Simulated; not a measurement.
# C₄H₁₁NSi: one molecule under many settings

Aim: run C₄H₁₁NSi under a spread of inputs, and see what each costs and gives.

Program: an electronic-structure code, Gaussian basis. Level of theory: the settings change from run to run. These are calculated values, not measurements.

1 further run of the same task is left out (it didn't finish). Runs told in other sessions of the task aren't counted.

## (1) The relaxed structure

The structure was relaxed beforehand with PBE0-D4 in a triple-zeta def2 set.

SMILES `C=CN([SiH3])CC`, 17 atoms, charge 0, spin multiplicity 1.

Atoms are counted from 1 here; the program's logs count them from 0.

Bond lengths: C1–C2 1.336 Å, C1–H7 1.082 Å, C1–H8 1.081 Å, C2–N3 1.380 Å, C2–H9 1.087 Å, N3–Si4 1.731 Å, N3–C5 1.453 Å, Si4–H10 1.489 Å, Si4–H11 1.483 Å, Si4–H12 1.488 Å, C5–C6 1.520 Å, C5–H13 1.096 Å, C5–H14 1.096 Å, C6–H15 1.091 Å, C6–H16 1.092 Å, C6–H17 1.093 Å. Angles: C2–C1–H7 123.5°, C2–C1–H8 119.1°, H7–C1–H8 117.3°, C1–C2–N3 127.8°, C1–C2–H9 118.9°, N3–C2–H9 113.3°, C2–N3–Si4 122.9°, C2–N3–C5 118.7°, Si4–N3–C5 118.3°, N3–Si4–H10 111.6°, N3–Si4–H11 107.5°, N3–Si4–H12 110.1°, H10–Si4–H11 109.8°, H10–Si4–H12 107.1°, H11–Si4–H12 110.7°, N3–C5–C6 113.4°, N3–C5–H13 108.6°, N3–C5–H14 108.2° and more.

Geometry (Å):

```xyz
17
charge 0, multiplicity 1
C    -1.56253   -1.54016    0.64028
C    -0.97900   -1.03494   -0.44998
N     0.15496   -0.25085   -0.51685
Si    0.79014    0.35842   -2.00751
C     0.82723    0.11280    0.71927
C     0.15745    1.26058    1.45670
H    -1.20566   -1.36260    1.64611
H    -2.43732   -2.16458    0.52683
H    -1.41016   -1.25146   -1.42364
H     0.77499    1.84742   -2.04224
H    -0.05106   -0.17873   -3.10462
H     2.20608   -0.06892   -2.17366
H     0.88728   -0.77484    1.35913
H     1.86136    0.38413    0.47902
H    -0.88323    1.02601    1.68406
H     0.17410    2.16977    0.85159
H     0.67647    1.46743    2.39571
```

## (2) HF/aug-pcseg-2

in.yaml

```yaml
crystal:
  periodic: [false, false, false]
  atoms:
    - {symbol: C, position_ang: [-1.562528, -1.540156, 0.640281]}
    - {symbol: C, position_ang: [-0.978999, -1.034936, -0.449982]}
    - {symbol: N, position_ang: [0.154955, -0.250849, -0.516846]}
    - {symbol: Si, position_ang: [0.790136, 0.358425, -2.007508]}
    - {symbol: C, position_ang: [0.827228, 0.112801, 0.719270]}
    - {symbol: C, position_ang: [0.157445, 1.260581, 1.456697]}
    - {symbol: H, position_ang: [-1.205657, -1.362603, 1.646113]}
    - {symbol: H, position_ang: [-2.437317, -2.164577, 0.526829]}
    - {symbol: H, position_ang: [-1.410162, -1.251463, -1.423642]}
    - {symbol: H, position_ang: [0.774989, 1.847416, -2.042240]}
    - {symbol: H, position_ang: [-0.051058, -0.178731, -3.104619]}
    - {symbol: H, position_ang: [2.206082, -0.068921, -2.173655]}
    - {symbol: H, position_ang: [0.887283, -0.774839, 1.359126]}
    - {symbol: H, position_ang: [1.861364, 0.384128, 0.479021]}
    - {symbol: H, position_ang: [-0.883232, 1.026015, 1.684056]}
    - {symbol: H, position_ang: [0.174099, 2.169774, 0.851591]}
    - {symbol: H, position_ang: [0.676470, 1.467433, 2.395708]}
basis:
  gaussian: {orbitals: aug-pcseg-2}
hamiltonian: {xc: {name: HF}}
output: {forces: true}
```

On the command line:

```sh
$ dft run in.yaml --threads 4 --pin off --events-out ev --progress --plain --max-ram 11315MiB
```

What it wrote, shortened:

```text
Functional definition: HF
  name "HF"
  cite "Fock, Z. Phys. 61, 126 (1930) doi:10.1007/BF01340294"
  parent pbe
[...]
2406 factors; their error is unknown
[...]
mean field -13641.86869898 eV, -501.3294278969 hartree, gradient 1.8e-5 eV, S^2 0.000000; 0 other end points of the search recorded, 0 dependent functions left out
[...]
reference -13641.86869898 eV, -501.3294278969 hartree; 28, 28 occupied and 505, 505 virtual orbitals, 2406 factors
Total energy: -13641.86869898 eV, -501.3294278969 hartree
Atom 0 at    -1.562528    -1.540156     0.640281 Å, force     0.058085     0.039472    -0.301776 eV/Å
Atom 1 at    -0.978999    -1.034936    -0.449982 Å, force    -0.408063    -0.336725     0.240768 eV/Å
Atom 2 at     0.154955    -0.250849    -0.516846 Å, force     0.098130     0.143669    -0.264082 eV/Å
Atom 3 at     0.790136     0.358425    -2.007508 Å, force    -0.015080    -0.041412    -0.015699 eV/Å
Atom 4 at     0.827228     0.112801     0.719270 Å, force     0.390523    -0.373751     0.146049 eV/Å
Atom 5 at     0.157445     1.260581     1.456697 Å, force    -0.198900     0.330580     0.233117 eV/Å
Atom 6 at    -1.205657    -1.362603     1.646113 Å, force    -0.169590    -0.094509    -0.421130 eV/Å
Atom 7 at    -2.437317    -2.164577     0.526829 Å, force     0.306540     0.234061     0.028349 eV/Å
Atom 8 at    -1.410162    -1.251463    -1.423642 Å, force     0.126186     0.039410     0.469562 eV/Å
Atom 9 at     0.774989     1.847416    -2.042240 Å, force     0.003773    -0.227572    -0.000469 eV/Å
Atom 10 at    -0.051058    -0.178731    -3.104619 Å, force     0.147848     0.095692     0.128374 eV/Å
Atom 11 at     2.206082    -0.068921    -2.173655 Å, force    -0.216657     0.067584     0.003687 eV/Å
Atom 12 at     0.887283    -0.774839     1.359126 Å, force     0.036229     0.395713    -0.231591 eV/Å
Atom 13 at     1.861364     0.384128     0.479021 Å, force    -0.368253    -0.077412     0.114007 eV/Å
Atom 14 at    -0.883232     1.026015     1.684056 Å, force     0.361038     0.121910    -0.057890 eV/Å
Atom 15 at     0.174099     2.169774     0.851591 Å, force    -0.008674    -0.262935     0.195818 eV/Å
Atom 16 at     0.676470     1.467433     2.395708 Å, force    -0.143136    -0.053774    -0.267094 eV/Å
Dipole moment:     0.145183     0.122884     0.018516 e Å
```

It took 14 s on 4 threads of Intel Xeon 6975P-C, shared host; peak memory 3.9 GiB.

Largest force 0.581 eV/Å, dipole 0.92 D.

## (3) r2SCAN0/cc-pVDZ

Set apart from the defaults: multiplicity 3, a point charge of 2.00 e beside it.

Changes to in.yaml since step 2:

```diff
@@ -21,4 +21,5 @@
 basis:
-  gaussian: {orbitals: aug-pcseg-2}
-hamiltonian: {xc: {name: HF}}
+  gaussian: {orbitals: cc-pVDZ, point_charges: [{charge: 2.00, position_ang: [6.405, -0.972, -0.317]}]}
+magnetization: {spin_polarized: true, initial_magnetization: 2}
+hamiltonian: {xc: {name: r2SCAN0}}
 output: {forces: true}
```

Same command.

What it wrote, shortened:

```text
Functional definition: r2SCAN0
  name "r2SCAN0"
  cite "Bursch, Neugebauer, Ehlert & Grimme, J. Chem. Phys. 156, 134105 (2022) doi:10.1063/5.0086040"
  cite "Furness, Kaplan, Ning, Perdew & Sun, J. Phys. Chem. Lett. 11, 8208 (2020) doi:10.1021/acs.jpclett.0c02405"
  cite "Furness, Kaplan, Ning, Perdew & Sun, J. Phys. Chem. Lett. 11, 9248 (2020) doi:10.1021/acs.jpclett.0c03077"
  parent r2scan
[...]
1316 factors; integrals over basis functions are off by at most 1.2e-3 eV
[...]
mean field -13686.10743421 eV, -502.9551714304 hartree, gradient 6.0e-5 eV, S^2 2.011228; 2 other end points of the search recorded, 0 dependent functions left out
[...]
reference -13686.10744496 eV, -502.9551718256 hartree; 29, 27 occupied and 114, 116 virtual orbitals, 1316 factors
Total energy: -13686.10744496 eV, -502.9551718256 hartree
[...]
Atom 7 at    -2.437317    -2.164577     0.526829 Å, force    -0.109451    -0.050610     0.134969 eV/Å
Atom 8 at    -1.410162    -1.251463    -1.423642 Å, force     0.050533     0.086159    -0.025393 eV/Å
Atom 9 at     0.774989     1.847416    -2.042240 Å, force     0.180999     0.057654     0.013814 eV/Å
Atom 10 at    -0.051058    -0.178731    -3.104619 Å, force     0.154318    -0.059428    -0.051556 eV/Å
Atom 11 at     2.206082    -0.068921    -2.173655 Å, force     0.533062    -0.148848     0.076409 eV/Å
Atom 12 at     0.887283    -0.774839     1.359126 Å, force     0.014069    -0.058091     0.156635 eV/Å
Atom 13 at     1.861364     0.384128     0.479021 Å, force     0.321128     0.132575    -0.087184 eV/Å
Atom 14 at    -0.883232     1.026015     1.684056 Å, force    -0.128857    -0.087916     0.015873 eV/Å
Atom 15 at     0.174099     2.169774     0.851591 Å, force    -0.044225     0.111888    -0.086513 eV/Å
Atom 16 at     0.676470     1.467433     2.395708 Å, force     0.053952     0.044214     0.162004 eV/Å
Dipole moment:    -0.347600     0.142532     0.120851 e Å
```

It took 4.4 s on 4 threads of Intel Xeon 6975P-C, shared host.

Largest force 9.232 eV/Å, dipole 1.90 D, ⟨S²⟩ 2.011.

## (4) HSE06/aug-cc-pVDZ

Options: unrestricted orbitals, density fitting with cc-pVTZ-jkfit, D4 dispersion.

Changes to in.yaml since step 3:

```diff
@@ -21,5 +21,5 @@
 basis:
-  gaussian: {orbitals: cc-pVDZ, point_charges: [{charge: 2.00, position_ang: [6.405, -0.972, -0.317]}]}
-magnetization: {spin_polarized: true, initial_magnetization: 2}
-hamiltonian: {xc: {name: r2SCAN0}}
+  gaussian: {orbitals: aug-cc-pVDZ, fitting: {mean_field: cc-pVTZ-jkfit}}
+magnetization: {spin_polarized: true, initial_magnetization: 0}
+hamiltonian: {xc: {name: HSE06}, dispersion: d4}
 output: {forces: true}
```

Same command.

What it wrote, shortened:

```text
Functional definition: HSE06
  name "HSE06"
  cite "Heyd, Scuseria & Ernzerhof, J. Chem. Phys. 118, 8207 (2003) doi:10.1063/1.1564060"
  cite "Krukau, Vydrov, Izmaylov & Scuseria, J. Chem. Phys. 125, 224106 (2006) doi:10.1063/1.2404663"
  cite "Heyd & Scuseria, J. Chem. Phys. 120, 7274 (2004) doi:10.1063/1.1668634"
  cite "Ernzerhof & Perdew, J. Chem. Phys. 109, 3313 (1998) doi:10.1063/1.476928"
  cite "Perdew, Burke & Ernzerhof, Phys. Rev. Lett. 77, 3865 (1996) doi:10.1103/PhysRevLett.77.3865"
  parent pbe
[...]
  # The whole range is PBE's own exchange, as in plane waves. The composition of these papers is wPBEh.
[...]
846 factors; integrals over basis functions are off by at most 2.2e-1 eV
846 factors; integrals over basis functions are off by at most 2.0e-6 eV
[...]
Atom 7 at    -2.437317    -2.164577     0.526829 Å, force    -0.192695    -0.139426    -0.025179 eV/Å
Atom 8 at    -1.410162    -1.251463    -1.423642 Å, force    -0.097307    -0.054067    -0.196476 eV/Å
Atom 9 at     0.774989     1.847416    -2.042240 Å, force    -0.012157     0.216697     0.005930 eV/Å
Atom 10 at    -0.051058    -0.178731    -3.104619 Å, force    -0.116325    -0.076509    -0.144269 eV/Å
Atom 11 at     2.206082    -0.068921    -2.173655 Å, force     0.202133    -0.073925    -0.016817 eV/Å
Atom 12 at     0.887283    -0.774839     1.359126 Å, force     0.013480    -0.157990     0.113059 eV/Å
Atom 13 at     1.861364     0.384128     0.479021 Å, force     0.178184     0.049114    -0.046747 eV/Å
Atom 14 at    -0.883232     1.026015     1.684056 Å, force    -0.199550    -0.042563     0.047730 eV/Å
Atom 15 at     0.174099     2.169774     0.851591 Å, force     0.006742     0.172509    -0.118075 eV/Å
Atom 16 at     0.676470     1.467433     2.395708 Å, force     0.104845     0.032351     0.175372 eV/Å
Dipole moment:     0.161413     0.137171     0.015616 e Å
```

It took 5 s on 4 threads of Intel Xeon 6975P-C, shared host; peak memory 1.1 GiB.

Largest force 0.625 eV/Å, dipole 1.02 D, ⟨S²⟩ 0.000.

## (5) wB97M-V/cc-pVTZ-DK

Options: finite nuclei.

Changes to in.yaml since step 4:

```diff
@@ -21,5 +21,3 @@
 basis:
-  gaussian: {orbitals: aug-cc-pVDZ, fitting: {mean_field: cc-pVTZ-jkfit}}
-magnetization: {spin_polarized: true, initial_magnetization: 0}
-hamiltonian: {xc: {name: HSE06}, dispersion: d4}
-output: {forces: true}
+  gaussian: {orbitals: cc-pVTZ-DK, nuclear_model: gaussian}
+hamiltonian: {xc: {name: wB97M-V}}
```

The command is unchanged.

What it wrote, shortened:

```text
Functional definition: wB97M-V
  name "wB97M-V"
  cite "Mardirossian & Head-Gordon, J. Chem. Phys. 144, 214110 (2016) doi:10.1063/1.4952647"
  cite "Becke, J. Chem. Phys. 107, 8554 (1997) doi:10.1063/1.475007"
  cite "Vydrov & Van Voorhis, J. Chem. Phys. 133, 244103 (2010) doi:10.1063/1.3521275"
  # Of w^i u^j: cxij and so on, Table III.
[...]
  gx(w, u) = 1 - cx + cx01*u + cx10*w
  gss(w, u) = css00 + css04*u^4 + css10*w + css20*w^2 + css43*w^4*u^3
  gos(w, u) = cos00 + cos10*w + (cos20 + cos21*u)*w^2 + (cos60 + cos61*u)*w^6
[...]
      + integral(e_c_pw_mod_opposite_spin*gos(b97_w_opposite, b97_u_opposite)) + vv10(b, c)
1783 factors; their error is unknown
466 factors; integrals over basis functions are off by at most 1.1e-5 eV
[...]
mean field -13712.20600474 eV, -503.9142762072 hartree, gradient 7.1e-5 eV, S^2 0.000000; 0 other end points of the search recorded, 0 dependent functions left out
reference -13712.20606288 eV, -503.9142783438 hartree; 28, 28 occupied and 310, 310 virtual orbitals, 1783 factors
Total energy: -13712.20606288 eV, -503.9142783438 hartree
Relativity: scalar
```

Wall time 6.5 s (4 threads of Intel Xeon 6975P-C, shared host); peak memory 1.2 GiB.

(Continued in part 2 of 2.)
